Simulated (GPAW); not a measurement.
# MoPd: optical spectrum with PBE

Crystal: MoPd.

```xyz
2
Lattice="1.3969 0.8065 4.6755 -1.3969 0.8065 4.6755 0.0000 -1.6130 4.6755" Properties=species:S:1:pos:R:3 pbc="T T T"
Pd    0.0000    0.0000    7.0133
Mo    0.0000    0.0000    0.0000
```

The cell comes from a database or a generator and needn't be the stable form of this composition.

- Program: GPAW 26.7.0
- Task: optical spectrum
- Functional: PBE
- Potentials or basis: GPAW PAW data sets (gpaw-data 1.2.1)
- Cutoff: 450 eV
- Basis: pw
- k mesh: 9 × 9 × 9
- Occupations: fermi-dirac, width 0.05 eV
- Spin: no spin polarisation
- Eta: 0.1 eV
- Response ecut: 50 eV
- Scissors: 0 eV
- Kernel: RPA
- Maxiter: 150
- Response k mesh: 14 × 14 × 14
- Domega0: 0.05 eV
- Omega2: 10 eV
- Response bands: 35
- Directions: ["x", "z"]
- Intraband: yes

- Band gap on the k mesh: none (metal or under the smearing width)

Dielectric function (mean over the directions given):
```
energy (eV)  real part  imaginary part
       0.51     -97.58          106.24
       0.88     -26.13           56.96
       1.43     -20.34           35.74
       1.89      -9.60           23.78
       2.42      -7.96           21.00
       2.79      -5.87           17.41
       3.30      -6.49           15.27
       3.76      -6.23           11.31
       4.30      -5.85            9.76
       4.79      -5.24            7.93
       5.16      -5.15            6.94
       5.68      -5.32            4.94
       6.15      -4.25            3.76
       6.63      -3.27            3.07
       7.12      -2.73            2.31
       7.55      -2.02            2.35
       8.07      -1.30            1.69
       8.52      -1.00            2.02
       9.08      -0.50            1.86
       9.56      -0.33            2.26
       9.96      -0.78            1.81
      10.46      -0.19            1.70
      10.88      -0.22            1.76
      11.41      -0.07            1.45
      11.96       0.08            1.62
      12.30       0.16            1.59
      12.77       0.12            1.63
      13.36       0.22            1.70
      13.85       0.21            1.54
      14.35       0.27            1.41
      14.73       0.37            1.49
      15.26       0.36            1.54
      15.80       0.25            1.49
      16.36       0.36            1.44
      16.93       0.45            1.52
      17.36       0.33            1.72
      17.96       0.19            1.68
      18.58      -0.21            1.81
      19.22      -0.44            1.26
      19.87      -0.31            1.02
```

Run time: 4.5 min on 1 thread of Intel(R) Xeon(R) 6975P-C (Granite Rapids) (shared host), peak memory 0.55 GiB.

Caveat: the intraband term hangs on this k mesh; the long-wavelength limit can be off by several per cent where d states take part; independent-particle spectra lack excitons; the program warned that so skewed a cell can give wrong results.
